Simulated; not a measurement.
# C₂H₆OSi: Born-Oppenheimer dynamics

Aim: follow C₂H₆OSi for 30 steps at constant energy (500 K) and see how far bonds stretch and how energy moves between motion and potential.

Method: PBE/def2-SVP with D3(BJ) dispersion; program: unnamed code, Gaussian basis.

## (1) The relaxed structure

The structure was relaxed beforehand with PBE0-D4 in a triple-zeta def2 set.

SMILES `O/C=C/[SiH3]`, 10 atoms, charge 0, spin multiplicity 1.

Atoms are counted from 1 here; the program's logs count them from 0.

Bond lengths: O1–C2 1.345 Å, O1–H5 0.964 Å, C2–C3 1.334 Å, C2–H6 1.086 Å, C3–Si4 1.844 Å, C3–H7 1.090 Å, Si4–H8 1.489 Å, Si4–H9 1.488 Å, Si4–H10 1.489 Å. Angles: C2–O1–H5 109.2°, O1–C2–C3 127.2°, O1–C2–H6 110.3°, C3–C2–H6 122.5°, C2–C3–Si4 121.6°, C2–C3–H7 118.3°, Si4–C3–H7 120.0°, C3–Si4–H8 111.7°, C3–Si4–H9 108.5°, C3–Si4–H10 111.7°, H8–Si4–H9 108.9°, H8–Si4–H10 107.1°, H9–Si4–H10 108.9°.

## (2) Dynamics

in.yaml

```yaml
crystal:
  periodic: [false, false, false]
  atoms:
    - {symbol: O, position_ang: [-0.952345, 2.158342, -0.786789]}
    - {symbol: C, position_ang: [-0.351787, 1.180403, -0.084587]}
    - {symbol: C, position_ang: [-0.185248, -0.091776, -0.451375]}
    - {symbol: Si, position_ang: [0.666934, -1.309492, 0.640226]}
    - {symbol: H, position_ang: [-1.260310, 1.802377, -1.627724]}
    - {symbol: H, position_ang: [0.002382, 1.563556, 0.867900]}
    - {symbol: H, position_ang: [-0.567651, -0.404526, -1.423176]}
    - {symbol: H, position_ang: [-0.223351, -2.449791, 0.992642]}
    - {symbol: H, position_ang: [1.080019, -0.615828, 1.890151]}
    - {symbol: H, position_ang: [1.874459, -1.884367, -0.014368]}
basis:
  gaussian: {orbitals: def2-SVP}
magnetization: {spin_polarized: true, initial_magnetization: 0}
hamiltonian: {xc: {name: PBE}, dispersion: d3bj}
md: {timestep: 1 fs, n_steps: 30, ensemble: nve, temperature: 500, initial_velocities: maxwell_boltzmann, seed: 489}
```

Started as:

```console
$ dft run in.yaml --threads 2 --pin off --events-out ev --progress --plain --max-ram 4352MiB
```

What it wrote (excerpt; [...] marks lines left out):

```text
Functional definition: PBE
  name "PBE"
  cite "Perdew, Burke & Ernzerhof, Phys. Rev. Lett. 77, 3865 (1996) doi:10.1103/PhysRevLett.77.3865"
  parent pbe
[...]
1003 factors; their error is unknown
[...]
mean field -12080.73850442 eV, -443.9589514188 hartree, gradient 9.4e-6 eV, S^2 0.000000; 0 other end points of the search recorded, 0 dependent functions left out
[...]
reference -12080.73853723 eV, -443.9589526243 hartree; 20, 20 occupied and 70, 70 virtual orbitals, 1003 factors
md step     0: t =     0.00 fs  T =   500.0 K  F+E_penalty+E_count = -12080.92519377 eV  E_kin = 0.517040 eV  conserved = -12080.40815377 eV  (29 SCF iters)
[...]
md step     7: t =     7.00 fs  T =   273.4 K  F+E_penalty+E_count = -12080.68077100 eV  E_kin = 0.282768 eV  conserved = -12080.39800350 eV  (33 SCF iters, 3 dispersion substeps)
[...]
md step    14: t =    14.00 fs  T =   305.1 K  F+E_penalty+E_count = -12080.71677195 eV  E_kin = 0.315452 eV  conserved = -12080.40131992 eV  (34 SCF iters, 3 dispersion substeps)
[...]
md step    21: t =    21.00 fs  T =   268.1 K  F+E_penalty+E_count = -12080.67461011 eV  E_kin = 0.277203 eV  conserved = -12080.39740729 eV  (34 SCF iters, 3 dispersion substeps)
[...]
md step    28: t =    28.00 fs  T =   250.7 K  F+E_penalty+E_count = -12080.66323530 eV  E_kin = 0.259257 eV  conserved = -12080.40397860 eV  (34 SCF iters, 3 dispersion substeps)
[...]
md step    29: t =    29.00 fs  T =   227.5 K  F+E_penalty+E_count = -12080.63507197 eV  E_kin = 0.235252 eV  conserved = -12080.39982019 eV  (33 SCF iters, 3 dispersion substeps)
[...]
md step    30: t =    30.00 fs  T =   196.7 K  F+E_penalty+E_count = -12080.59807363 eV  E_kin = 0.203451 eV  conserved = -12080.39462298 eV  (32 SCF iters, 3 dispersion substeps)
Total energy: -12080.59810704 eV, -443.9537919104 hartree
Atom 0 at    -0.914840     2.241681    -0.767538 Å, force    -1.410249    -0.256215    -2.044216 eV/Å
Atom 1 at    -0.393358     1.176743    -0.152707 Å, force     0.637006    -1.627417    -0.244772 eV/Å
Atom 2 at    -0.263584    -0.146676    -0.487561 Å, force     0.385822     0.840422     1.657544 eV/Å
Atom 3 at     0.706152    -1.330758     0.671929 Å, force    -0.712678     0.794389    -0.747980 eV/Å
Atom 4 at    -1.373059     1.983678    -1.659793 Å, force     1.063237     0.308147     1.913176 eV/Å
Atom 5 at     0.064966     1.432841     0.784117 Å, force     0.430698     0.904935     0.947667 eV/Å
Atom 6 at    -0.827142    -0.487439    -1.313158 Å, force    -0.653771    -0.794191    -1.723924 eV/Å
Atom 7 at     0.036944    -2.644876     0.867378 Å, force    -0.291714    -0.239933     0.048696 eV/Å
Atom 8 at     0.708692    -0.603895     1.997637 Å, force     0.415658    -0.131247    -0.058199 eV/Å
Atom 9 at     2.035949    -1.701365     0.063270 Å, force     0.135989     0.201110     0.252007 eV/Å
Dipole moment:    -0.192869     0.101020    -0.270466 e Å
```

Run time: 26 s. Hardware: 2 threads of AMD EPYC 9R45, shared host.

## (3) Frames and traces

Every 2 steps, with energies from the start:

| time (fs) | T (K) | potential (meV) | conserved (meV) | Si4–H9 (Å) |
| --- | --- | --- | --- | --- |
| 0.0 | 500 | 0.0 | 0.00 | 1.488 |
| 2.0 | 366 | 149.5 | 11.31 | 1.446 |
| 4.0 | 281 | 239.2 | 12.78 | 1.449 |
| 6.0 | 330 | 179.3 | 3.45 | 1.495 |
| 8.0 | 231 | 289.8 | 11.62 | 1.552 |
| 10.0 | 244 | 273.9 | 8.89 | 1.585 |
| 12.0 | 269 | 248.6 | 9.87 | 1.577 |
| 14.0 | 305 | 208.4 | 6.83 | 1.533 |
| 16.0 | 267 | 253.5 | 12.72 | 1.476 |
| 18.0 | 304 | 206.5 | 3.60 | 1.442 |
| 20.0 | 236 | 287.5 | 14.30 | 1.457 |
| 22.0 | 324 | 187.4 | 4.95 | 1.509 |
| 24.0 | 233 | 283.3 | 7.25 | 1.560 |
| 26.0 | 131 | 395.8 | 14.59 | 1.582 |
| 28.0 | 251 | 262.0 | 4.18 | 1.563 |
| 30.0 | 197 | 327.1 | 13.53 | 1.512 |

Positions (Å) and forces (eV/Å) at 30.0 fs:

```xyz
10

O    -0.915    2.242   -0.768   -1.410   -0.256   -2.044
C    -0.393    1.177   -0.153    0.637   -1.627   -0.245
C    -0.264   -0.147   -0.488    0.386    0.840    1.658
Si    0.706   -1.331    0.672   -0.713    0.794   -0.748
H    -1.373    1.984   -1.660    1.063    0.308    1.913
H     0.065    1.433    0.784    0.431    0.905    0.948
H    -0.827   -0.487   -1.313   -0.654   -0.794   -1.724
H     0.037   -2.645    0.867   -0.292   -0.240    0.049
H     0.709   -0.604    1.998    0.416   -0.131   -0.058
H     2.036   -1.701    0.063    0.136    0.201    0.252
```

## (4) What came out

| quantity | value |
| --- | --- |
| length | 30 steps of 1.0 fs |
| temperature, first and last frame | 500, 197 K |
| temperature, second half | mean 246 K, from 131 to 324 K |
| swing of the potential | 398 meV |
| largest change of the conserved energy | 16.99 meV |
| range of Si4–H9 | 1.441 to 1.586 Å |

What this shows: From 500 K at the start the temperature swings between 131 and 500 K: with 10 atoms it has no steady value yet; starting near a minimum, about half of the kinetic energy flows into the potential. The conserved energy moves by 16.99 meV, 4.3 % of the potential's swing. Si4–H9 swings most, by 0.15 Å; no bond breaks. A run of 30 fs gives no averages.
